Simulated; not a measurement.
# Mo3Ru2: from a guess to a relaxed structure, part 2 of 3

Where does this trial cell of Mo3Ru2 go when cell and atoms are let free?

DFT PBE, scalar-relativistic, plane waves, PAW.

**3. Rough relaxation on the coarse mesh**

The input, input.yaml:

```yaml
crystal:
  lattice:
    - [2.87093293, 0.0, 0.0]
    - [-1.43546646, 2.48630085, 0.0]
    - [0.0, 0.0, 22.61462377]
  atoms:
    - { symbol: Mo, position: [0.33333333, 0.66666667, 0.75] }
    - { symbol: Mo, position: [0.33333333, 0.66666667, 0.15] }
    - { symbol: Mo, position: [0.33333333, 0.66666667, 0.35] }
    - { symbol: Mo, position: [0.66666667, 0.33333333, 0.85] }
    - { symbol: Mo, position: [0.66666667, 0.33333333, 0.25] }
    - { symbol: Mo, position: [0.66666667, 0.33333333, 0.65] }
    - { symbol: Ru, position: [0.33333333, 0.66666667, 0.95] }
    - { symbol: Ru, position: [0.33333333, 0.66666667, 0.55] }
    - { symbol: Ru, position: [0.66666667, 0.33333333, 0.05] }
    - { symbol: Ru, position: [0.66666667, 0.33333333, 0.45] }
basis:
  ecutwfc: 420
kpoints:
  mp_grid: { grid: [6, 6, 1] }
hamiltonian:
  xc: pbe
scf:
  occupations: { method: gaussian, width: 0.1 }
  lower_state_search: "off"
output:
  forces: true
  stress: true
  eigenvalues: true
relax:
  adjacent_minimum: "off"
  f_tol: 0.04
  max_steps: 70
  cell: { stress_tol: 0.4 }
```

Command:

```console
> dft run input.yaml --threads 1 --pin off --max-ram 2560MiB --backend cpu --events-out ev --progress --plain --runs-dir out
```

Standard output:

```text
Warning: RAYON_NUM_THREADS=1 ignored (pool sized by the plan → 1); use --threads N
Engine: dft, x86_64-unknown-linux-gnu
Pseudopotentials: kind: paw
Pseudopotential: Mo, paw, valence charge 14, recommended cutoff 420 eV (normal), Mo.paw
Pseudopotential: Ru, paw, valence charge 16, recommended cutoff 420 eV (normal), Ru.paw
Functional definition: PBE
  parameter kappa = 0.804
  parameter beta = 0.06672455060314922
  exchange = pbe_x(kappa = kappa, mu = beta*pi^2/3)
  correlation = pbe_c(beta = beta)
Crystal: 10 atoms, lattice volume = 161.423 Å³
Basis set: ecut = 420 eV, 3171 PW (Γ), exchange–correlation on 40×40×320 points (8 copies of the dense FFT grid, shifted against one another)
Bands: 89, of which v1, the nominal top of the filled ones, is band 74 counted from 1 (73 counted from 0)
Symmetry: 24 space group operations
Space group: P63/mmc (ITA 194), of the structure as read, at distance tolerance 5.4e-5 Å
k-points: 7 of 36
Non-local potential: Mo, projectors of the file, l = 0: 3, l = 1: 2, l = 2: 2, l = 3: 1
Non-local potential: Ru, projectors of the file, l = 0: 3, l = 1: 2, l = 2: 2, l = 3: 1
PAW form: soft (Blöchl's): semilocal exchange-correlation on the pseudo side does not see the compensation charge
PAW one-centre angular grid: Mo, 590 points (default); XC on 64 Gauss nodes
PAW one-centre angular grid: Ru, 590 points (default); XC on 64 Gauss nodes
Initial density: superposition of atomic densities (neutral atoms: chi_scale 0, normalization atom), corrected by the library's trained network
Initial wavefunctions: pseudopotential atomic-orbital guess
Functional: x = pbe(κ = 0.804, μ = 0.2195149727645171), c = pbe(β = 0.06672455060314922)
SCF iter   1: F=—  HF=-53247.689724 eV  |F-HF|=—  |Δ(HF+E_count)|=         —  Δρ=1.09e-2  dr2=7.81e-1  ethr=1.77e-3  ⟨swp⟩=4.7  Hψ=1902  notcnv=0
preconditioner: auto → Kerker (q_TF=auto, 2.689 Å⁻¹)  [metal: Δε(μ)=0.019 eV  Ē_g=3.850 eV  σ=0.100 eV  W_gap=0.11  n_scr=60 (ndim 8)  ℏωp=24.1 eV  f_vac=0.000  D(μ)=13.97/eV (n_scr^D=154)]
SCF iter   2: F=—  HF=-53247.674064 eV  |F-HF|=—  |Δ(HF+E_count)|=   1.57e-2  Δρ=5.77e-3  dr2=2.43e-1  ethr=5.28e-4  ⟨swp⟩=1.0  Hψ=721  notcnv=0  defer=1
SCF iter   3: F=—  HF=-53247.666524 eV  |F-HF|=—  |Δ(HF+E_count)|=   7.54e-3  Δρ=7.92e-4  dr2=1.78e-3  ethr=1.64e-4  ⟨swp⟩=1.1  Hψ=586  notcnv=0  defer=1
SCF iter   4: F=—  HF=-53247.666433 eV  |F-HF|=—  |Δ(HF+E_count)|=   9.14e-5  Δρ=1.64e-4  dr2=6.49e-5  ethr=1.20e-6  ⟨swp⟩=2.6  Hψ=1038  notcnv=0  defer=1
SCF iter   5: F=—  HF=-53247.666495 eV  |F-HF|=—  |Δ(HF+E_count)|=   6.23e-5  Δρ=5.05e-5  dr2=1.59e-5  ethr=4.38e-8  ⟨swp⟩=2.0  Hψ=898  notcnv=0  defer=1
SCF iter   6: F=—  HF=-53247.666495 eV  |F-HF|=—  |Δ(HF+E_count)|=   3.54e-7  Δρ=1.46e-5  dr2=5.65e-7  ethr=1.07e-8  ⟨swp⟩=1.4  Hψ=595  notcnv=0  defer=1
SCF iter   7: F=-53247.666495 eV  HF=-53247.666495 eV  |F-HF|=3.46e-8  |Δ(HF+E_count)|=   1.18e-8  Δρ=3.71e-6  dr2=4.41e-8  ethr=6.76e-11  ⟨swp⟩=7.9  Hψ=2133  notcnv=0
SCF 1 converged in 7 iterations: F = -53247.666495 eV  dr2 = 4.41e-8
relax step   1: F+E_penalty+E_count = -53247.66649494 eV  Δ(F+E_penalty+E_count) = +0.000e0 eV  max|allowed force component| = 1.401e0 eV/Å  Δτ_max = 0.0000 Å  P = -14.754 GPa  Ω = 161.423 Å³  (7 SCF iters, dr2 threshold 1.00e-7 eV, accepted)
Crystal: 10 atoms, lattice volume = 142.064 Å³
Basis set: ecut = 420 eV, 2803 PW (Γ), exchange–correlation on 40×40×320 points (8 copies of the dense FFT grid, shifted against one another)
Initial density: handed on by an earlier stage of this run
Initial wavefunctions: those handed on with the density
iter 1 solved again at ethr=1.08e-3 eV; its pass at ethr=3.10e-3 eV (dr2=1.60e0 eV) is discarded
SCF iter   1: F=—  HF=-53248.454062 eV  |F-HF|=—  |Δ(HF+E_count)|=         —  Δρ=2.26e-2  dr2=1.60e0  ethr=1.08e-3  ⟨swp⟩=1.0  Hψ=3312  notcnv=0
preconditioner: auto → Kerker (q_TF=auto, 2.747 Å⁻¹)  [metal: Δε(μ)=0.027 eV  Ē_g=4.609 eV  σ=0.100 eV  W_gap=0.15  n_scr=48 (ndim 8)  ℏωp=25.7 eV  f_vac=0.000  D(μ)=11.87/eV (n_scr^D=140)]
SCF iter   2: F=—  HF=-53248.350687 eV  |F-HF|=—  |Δ(HF+E_count)|=   1.03e-1  Δρ=1.23e-2  dr2=4.28e-1  ethr=1.08e-3  ⟨swp⟩=1.7  Hψ=639  notcnv=0
SCF iter   3: F=—  HF=-53248.313183 eV  |F-HF|=—  |Δ(HF+E_count)|=   3.75e-2  Δρ=1.77e-3  dr2=3.53e-3  ethr=2.89e-4  ⟨swp⟩=2.1  Hψ=729  notcnv=0
SCF iter   4: F=—  HF=-53248.312695 eV  |F-HF|=—  |Δ(HF+E_count)|=   4.88e-4  Δρ=3.13e-4  dr2=2.61e-4  ethr=2.38e-6  ⟨swp⟩=2.0  Hψ=870  notcnv=0
SCF iter   5: F=—  HF=-53248.312679 eV  |F-HF|=—  |Δ(HF+E_count)|=   1.57e-5  Δρ=8.80e-5  dr2=8.13e-6  ethr=1.76e-7  ⟨swp⟩=2.1  Hψ=810  notcnv=0
SCF iter   6: F=-53248.312678 eV  HF=-53248.312678 eV  |F-HF|=2.03e-7  |Δ(HF+E_count)|=   8.60e-7  Δρ=1.70e-5  dr2=4.88e-7  ethr=6.76e-10  ⟨swp⟩=8.9  Hψ=2757  notcnv=0
SCF 2 converged in 6 iterations: F = -53248.312678 eV  dr2 = 4.88e-7
relax step   2: F+E_penalty+E_count = -53248.31267815 eV  Δ(F+E_penalty+E_count) = -6.462e-1 eV  max|allowed force component| = 1.626e-1 eV/Å  Δτ_max = 0.1363 Å  P = +18.867 GPa  Ω = 142.064 Å³  energy of the carried Pulay correction = +5.775e-3 eV  (6 SCF iters, dr2 threshold 1.00e-6 eV, accepted)
Crystal: 10 atoms, lattice volume = 152.170 Å³
Basis set: ecut = 420 eV, 2993 PW (Γ), exchange–correlation on 40×40×320 points (8 copies of the dense FFT grid, shifted against one another)
SCF iter   1: F=—  HF=-53249.128932 eV  |F-HF|=—  |Δ(HF+E_count)|=         —  Δρ=2.50e-2  dr2=9.04e0  ethr=3.10e-3  ⟨swp⟩=8.4  Hψ=2082  notcnv=0
preconditioner: auto → Kerker (q_TF=auto, 2.716 Å⁻¹)  [metal: Δε(μ)=0.028 eV  Ē_g=4.287 eV  σ=0.100 eV  W_gap=0.15  n_scr=48 (ndim 8)  ℏωp=24.8 eV  f_vac=0.000  D(μ)=11.37/eV (n_scr^D=140)]
SCF iter   2: F=—  HF=-53248.990999 eV  |F-HF|=—  |Δ(HF+E_count)|=   1.38e-1  Δρ=1.23e-2  dr2=2.65e0  ethr=3.10e-3  ⟨swp⟩=1.0  Hψ=721  notcnv=0  defer=1
SCF iter   3: F=—  HF=-53248.927992 eV  |F-HF|=—  |Δ(HF+E_count)|=   6.30e-2  Δρ=2.00e-3  dr2=9.58e-2  ethr=1.79e-3  ⟨swp⟩=1.0  Hψ=586  notcnv=0  defer=2
SCF iter   4: F=—  HF=-53248.925140 eV  |F-HF|=—  |Δ(HF+E_count)|=   2.85e-3  Δρ=4.84e-4  dr2=2.43e-3  ethr=6.47e-5  ⟨swp⟩=1.4  Hψ=601  notcnv=0  defer=3
SCF iter   5: F=—  HF=-53248.925006 eV  |F-HF|=—  |Δ(HF+E_count)|=   1.34e-4  Δρ=1.45e-4  dr2=5.96e-5  ethr=1.64e-6  ⟨swp⟩=2.0  Hψ=806  notcnv=0  defer=3
SCF iter   6: F=—  HF=-53248.924943 eV  |F-HF|=—  |Δ(HF+E_count)|=   6.31e-5  Δρ=3.07e-5  dr2=2.09e-6  ethr=4.03e-8  ⟨swp⟩=2.0  Hψ=852  notcnv=0  defer=26
SCF iter   7: F=-53248.924943 eV  HF=-53248.924943 eV  |F-HF|=6.14e-8  |Δ(HF+E_count)|=   9.64e-9  Δρ=8.59e-6  dr2=1.18e-7  ethr=6.76e-10  ⟨swp⟩=10.1  Hψ=2378  notcnv=0
SCF 3 converged in 7 iterations: F = -53248.924943 eV  dr2 = 1.18e-7
relax step   3: F+E_penalty+E_count = -53248.92494314 eV  Δ(F+E_penalty+E_count) = -6.123e-1 eV  max|allowed force component| = 2.284e-1 eV/Å  Δτ_max = 0.0487 Å  P = -1.139 GPa  Ω = 152.170 Å³  energy of the carried Pulay correction = +2.671e-3 eV  (7 SCF iters, dr2 threshold 1.00e-6 eV, accepted)
[... 12 lines left out ...]
relax step   4: F+E_penalty+E_count = -53248.96145184 eV  Δ(F+E_penalty+E_count) = -3.651e-2 eV  max|allowed force component| = 8.654e-2 eV/Å  Δτ_max = 0.0103 Å  P = -0.282 GPa  Ω = 151.652 Å³  energy of the carried Pulay correction = +2.825e-3 eV  (6 SCF iters, dr2 threshold 1.00e-6 eV, accepted)
[... 11 lines left out ...]
relax step   5: F+E_penalty+E_count = -53248.96449433 eV  Δ(F+E_penalty+E_count) = -3.042e-3 eV  max|allowed force component| = 3.501e-2 eV/Å  Δτ_max = 0.0073 Å  P = -0.012 GPa  Ω = 151.467 Å³  energy of the carried Pulay correction = +2.880e-3 eV  (6 SCF iters, dr2 threshold 1.00e-6 eV, accepted)
Initial wavefunctions: pseudopotential atomic-orbital guess (no wavefunctions were taken with the density)
iter 1 solved again at ethr=1.26e-7 eV; its pass at ethr=3.10e-3 eV (dr2=1.86e-4 eV) is discarded
SCF iter   1: F=—  HF=-53248.960923 eV  |F-HF|=—  |Δ(HF+E_count)|=         —  Δρ=2.07e-4  dr2=9.34e-6  ethr=1.26e-7  ⟨swp⟩=3.0  Hψ=3690  notcnv=0
preconditioner: auto → Kerker (q_TF=auto, 2.718 Å⁻¹)  [metal: Δε(μ)=0.052 eV  Ē_g=4.263 eV  σ=0.100 eV  W_gap=0.27  n_scr=48 (ndim 8)  ℏωp=24.9 eV  f_vac=0.000  D(μ)=8.87/eV (n_scr^D=112)]
SCF iter   2: F=—  HF=-53248.960951 eV  |F-HF|=—  |Δ(HF+E_count)|=   2.84e-5  Δρ=1.06e-4  dr2=2.58e-6  ethr=6.31e-9  ⟨swp⟩=1.0  Hψ=623  notcnv=0
SCF iter   3: F=—  HF=-53248.960954 eV  |F-HF|=—  |Δ(HF+E_count)|=   2.36e-6  Δρ=9.44e-6  dr2=6.40e-8  ethr=1.75e-9  ⟨swp⟩=2.1  Hψ=1103  notcnv=0
iter 4 did not close the SCF: its close was put off for the readings that it lacked (scf_convergence_deferred on its scf_iter line)
SCF iter   4: F=-53248.960954 eV  HF=-53248.960954 eV  |F-HF|=2.47e-10  |Δ(HF+E_count)|=   2.61e-8  Δρ=1.06e-6  dr2=1.03e-9  ethr=4.32e-11  ⟨swp⟩=2.0  Hψ=859  notcnv=0
iter 5 did not close the SCF: its close was put off for the readings that it lacked (scf_convergence_deferred on its scf_iter line)
SCF iter   5: F=-53248.960954 eV  HF=-53248.960954 eV  |F-HF|=2.55e-10  |Δ(HF+E_count)|=  1.60e-10  Δρ=2.11e-7  dr2=2.78e-10  ethr=1.00e-12  ⟨swp⟩=2.0  Hψ=1007  notcnv=0
SCF iter   6: F=-53248.960954 eV  HF=-53248.960954 eV  |F-HF|=7.28e-12  |Δ(HF+E_count)|=  1.46e-11  Δρ=4.34e-8  dr2=1.43e-11  ethr=1.00e-12  ⟨swp⟩=1.3  Hψ=1321  notcnv=0
SCF 6 converged in 6 iterations: F = -53248.960954 eV  dr2 = 1.43e-11
relax step   6: F+E_penalty+E_count = -53248.96095371 eV  Δ(F+E_penalty+E_count) = +3.541e-3 eV  max|allowed force component| = 3.479e-2 eV/Å  Δτ_max = 0.0000 Å  P = +0.004 GPa  Ω = 151.467 Å³  stress off target by 8.81e-2 GPa  SCF on the basis re-selected at this cell (its energy is not comparable with the rows above)  (6 SCF iters)
basis re-selected at this cell: Δ(F+E_penalty+E_count) = +3.541e-3 eV, ΔP = +0.016 GPa vs the last step (what re-selecting the basis moved, of the pressure what is left beyond the Pulay correction that the steps carried, after the strain that the cell walked since its last selection, with what the two solves' SCF thresholds leave and, on support functions, any second-order correction that the steps lacked; it is no measure of the basis error at this ecutwfc). This SCF's stress stands 8.81e-2 GPa from its target on what of the cell is left free (relax.cell.stress_tol is 4.00e-1 GPa) and its largest allowed force component is 3.48e-2 eV/Å (relax.f_tol is 4.00e-2 eV/Å): within both
SCF converged after 6 iterations
Free energy (F): -53248.960954 eV
Harris-Foulkes:  -53248.960954 eV  (|F-HF|=7.28e-12)
Internal energy: -53248.916606 eV  (E = F + TS)
E sigma→0 (E₀):  -53248.938780 eV
Entropy (-TS):   -0.044348 eV (-4.435 meV/atom)
Fermi energy:    21.160287 eV
--- Per-component energies (eV) ---
  E_band       = -637.106467
  E_kinetic    = 4702.288956
  E_local      = -11255.850217  (includes V_loc(G=0)·N_el)
  E_nonlocal   = 2230.480387
  E_hartree    = 3883.453716
  E_xc         = -1862.099526
  E_vxc        = -2329.570362  (∫ρ·V_xc dr)
  E_paw        = -33051.081847  (= ΣΔE_a)
  E_vpaw       = -1751.362374  (= ΣTr[D̂ρ^β])
  E_aug_tail   = -0.000411  (compensation charges beyond the density's cutoff)
  E_ewald      = -17896.107663
  E_smearing   = -0.044348  (= −TS)
  E_closure    = -0.000000  (closes the sum)
  Σ components = -53248.960954   (vs F -53248.960954, Δ=0.00e0)
--- Forces (eV/Å), atoms counted from 1 ---
  atom   1  Mo    -0.00000000     0.00000000    -0.00000000
  atom   2  Mo    -0.00000000     0.00000000    -0.03479197
  atom   3  Mo    -0.00000000     0.00000000     0.03479197
  atom   4  Mo     0.00000000    -0.00000000     0.03479197
  atom   5  Mo     0.00000000    -0.00000000     0.00000000
  atom   6  Mo     0.00000000    -0.00000000    -0.03479197
  atom   7  Ru    -0.00000000     0.00000000    -0.01836062
  atom   8  Ru    -0.00000000     0.00000000     0.01836062
  atom   9  Ru     0.00000000    -0.00000000     0.01836062
  atom  10  Ru     0.00000000    -0.00000000    -0.01836062
  max |Σ_I F_I| component: 1.39e-17 eV/Å
--- Stress (GPa, compression-positive) ---
        0.049440      -0.000000      -0.000000
       -0.000000       0.049440      -0.000000
       -0.000000      -0.000000      -0.088094
  P = ⅓ Tr σ = 0.0036 GPa (0.036 kbar)
--- Band table (eV; the first three rows and the last of 7) ---
  k-point 0: bands = ["-51.5893", "-51.5893", "-51.5234", "-51.5234", "-39.7506", "-39.7506", "-39.6537", "-39.6537", "-39.6295", "-39.6295", "-21.7247", "-21.7246", "-21.3076", "-21.3076", "-21.2602", "-21.2602", "-21.2602", "-21.2602", "-21.2026", "-21.2026", "-21.2026", "-21.2026", "-14.1271", "-14.1261", "-13.7508", "-13.7486", "-13.4476", "-13.4465", "-13.0984", "-13.0984", "-13.0984", "-13.0984", "-13.0346", "-13.0346", "-13.0346", "-13.0346", "-13.0185", "-13.0185", "-13.0185", "-13.0185", "13.9463", "14.1598", "14.6007", "15.3098", "15.3733", "15.6762", "15.8122", "16.0517", "16.3014", "16.3137", "18.6713", "18.8582", "18.8582", "18.8589", "18.8589", "18.9290", "19.0492", "19.0492", "19.0536", "19.0536", "19.2418", "19.3771", "19.4136", "19.6947", "19.8859", "20.0394", "20.0394", "20.0842", "20.0842", "20.2091", "20.2091", "20.2252", "20.2252", "20.6970", "20.6970", "20.7016", "20.7016", "20.9517", "21.1614", "21.1614", "21.2771", "21.2771", "21.6755", "21.9766", "21.9766", "22.1163", "22.1163", "22.3685", "23.2195"]
  k-point 1: bands = ["-51.5642", "-51.5642", "-51.5060", "-51.5060", "-39.6964", "-39.6964", "-39.6033", "-39.6033", "-39.5837", "-39.5836", "-21.6863", "-21.6863", "-21.4461", "-21.4461", "-21.3546", "-21.3546", "-21.3038", "-21.3038", "-21.2799", "-21.2799", "-21.2344", "-21.2344", "-14.0467", "-14.0463", "-13.7266", "-13.7255", "-13.4681", "-13.4672", "-13.4069", "-13.4069", "-13.3401", "-13.3399", "-13.3279", "-13.3279", "-13.1800", "-13.1800", "-13.1095", "-13.1095", "-13.0858", "-13.0858", "14.8798", "15.0302", "15.4964", "16.0790", "16.1569", "16.3896", "16.5236", "16.9225", "17.1020", "17.1610", "17.9861", "18.2227", "18.2773", "18.3089", "18.3887", "18.5060", "18.9038", "18.9866", "19.2272", "19.3854", "19.4775", "19.5209", "19.5220", "19.5520", "19.5728", "19.5945", "19.5967", "19.5977", "19.6675", "20.1211", "20.1551", "20.1665", "20.2290", "20.2508", "20.5924", "20.6954", "20.8845", "20.9030", "20.9809", "21.3481", "21.5080", "21.5585", "21.5749", "21.8624", "21.8638", "22.0191", "22.2817", "22.6951", "22.9119"]
  k-point 2: bands = ["-51.5114", "-51.5114", "-51.4734", "-51.4734", "-39.5852", "-39.5852", "-39.5011", "-39.5011", "-39.4918", "-39.4918", "-21.7597", "-21.7597", "-21.7253", "-21.7253", "-21.5096", "-21.5096", "-21.3878", "-21.3878", "-21.3008", "-21.3008", "-21.2997", "-21.2997", "-14.0877", "-14.0877", "-14.0593", "-14.0590", "-13.9751", "-13.9747", "-13.7856", "-13.7854", "-13.5614", "-13.5612", "-13.4323", "-13.4321", "-13.3373", "-13.3373", "-13.2563", "-13.2563", "-13.2205", "-13.2205", "15.9258", "15.9414", "16.1941", "16.2008", "16.3334", "16.4143", "16.6583", "16.7939", "16.9473", "17.0300", "17.4126", "17.4920", "17.6962", "17.8005", "17.8629", "17.9870", "18.3542", "18.4672", "18.6336", "19.1294", "19.3699", "19.3860", "19.5376", "19.7244", "20.1969", "20.2092", "20.3356", "20.3950", "20.4858", "20.7859", "20.9354", "21.1091", "21.2845", "21.3513", "21.5213", "21.5268", "21.7785", "21.8045", "22.0468", "22.0872", "22.6399", "22.8331", "23.1272", "23.1540", "23.3282", "23.4868", "23.5986", "23.9660", "23.9837"]
  k-point 6: bands = ["-51.4602", "-51.4602", "-51.4602", "-51.4602", "-39.4992", "-39.4992", "-39.4234", "-39.4234", "-39.4233", "-39.4233", "-21.7275", "-21.7275", "-21.7186", "-21.7186", "-21.7186", "-21.7186", "-21.6034", "-21.6034", "-21.3637", "-21.3637", "-21.3637", "-21.3637", "-14.0232", "-14.0232", "-14.0206", "-14.0206", "-13.9936", "-13.9936", "-13.9194", "-13.9194", "-13.9188", "-13.9187", "-13.8525", "-13.8524", "-13.5358", "-13.5358", "-13.5329", "-13.5329", "-13.4737", "-13.4737", "16.5318", "16.6033", "17.1955", "17.2809", "17.2809", "17.2942", "17.2942", "17.4166", "17.6680", "17.6680", "17.7978", "17.8188", "17.8188", "17.8725", "18.2788", "18.3682", "18.4549", "18.4549", "18.9531", "18.9836", "19.1927", "19.1927", "19.2707", "19.2707", "19.3505", "19.3505", "19.7198", "19.7198", "19.8341", "19.8341", "20.2973", "20.3333", "21.1922", "21.2127", "21.2648", "21.4733", "21.7002", "22.6736", "22.7272", "22.8051", "22.8051", "22.8343", "22.8343", "23.4797", "23.8556", "23.8556", "23.9947", "23.9947", "24.2814"]
--- Relaxed structure (5 steps of the walk, 5 accepted, 1 SCFs on fresh bases) ---
  F+E_penalty+E_count = -53248.96095371 eV   max|allowed force component| = 3.479e-2 eV/Å   (the final SCF, on the basis selected at the relaxed cell)
  cell:  # Å, volume = 151.4672 Å³
    - [2.754704560538924, -2.769882491897044e-9, -6.7699205849525485e-34]
    - [-1.3773522778706733, 2.385644130732498, -2.0066732640431038e-33]
    - [-6.399280428837202e-33, -2.133093476279067e-32, 23.048247502151018]
  atoms:
    - { symbol: Mo, position: [0.33333333333333326, 0.6666666666666664, 0.7499999999999998] }
    - { symbol: Mo, position: [0.33333333333333326, 0.6666666666666664, 0.1422201251329913] }
    - { symbol: Mo, position: [0.33333333333333326, 0.6666666666666664, 0.35777987486700863] }
    - { symbol: Mo, position: [0.6666666666666665, 0.3333333333333332, 0.8577798748670087] }
    - { symbol: Mo, position: [0.6666666666666665, 0.3333333333333332, 0.24999999999999997] }
    - { symbol: Mo, position: [0.6666666666666665, 0.3333333333333332, 0.6422201251329913] }
    - { symbol: Ru, position: [0.33333333333333326, 0.6666666666666664, 0.9514459212467113] }
    - { symbol: Ru, position: [0.33333333333333326, 0.6666666666666664, 0.5485540787532884] }
    - { symbol: Ru, position: [0.6666666666666665, 0.3333333333333332, 0.04855407875328845] }
    - { symbol: Ru, position: [0.6666666666666665, 0.3333333333333332, 0.4514459212467115] }
```

Run time: 19 s. Hardware: 1 thread of Intel Xeon 6975P-C (Granite Rapids), shared host; peak memory 0.54 GiB.

Step by step:

```csv
step,E - E(step 1) (eV/cell),largest force component (eV/Å),pressure (GPa),volume (Å³)
1,0.0000,1.4012,-14.75,161.42
2,-0.6462,0.1626,18.87,142.06
3,-1.2584,0.2284,-1.14,152.17
4,-1.2950,0.0865,-0.28,151.65
5,-1.2980,0.0350,-0.01,151.47
6,-1.2945,0.0348,0.00,151.47
```

Step 1 is the start. Step 6 repeats the geometry before it on a plane-wave basis chosen anew for that cell, so its energy need not be comparable with the rows above.

|  | before | after | change |
| --- | --- | --- | --- |
| a (Å) | 2.871 | 2.755 | -4.0 % |
| b (Å) | 2.871 | 2.755 | -4.0 % |
| c (Å) | 22.615 | 23.048 | +1.9 % |
| volume (Å³/atom) | 16.14 | 15.15 | -6.2 % |
| shortest distance (Å) | 2.804 | 2.681 | -4.4 % |
| space group (0.01 Å) | P6_3/mmc | P6_3/mmc | same |

Forces and stress were held to the start's 24 operations: a distortion of lower symmetry was not tested.

[end of part 2 of 3]
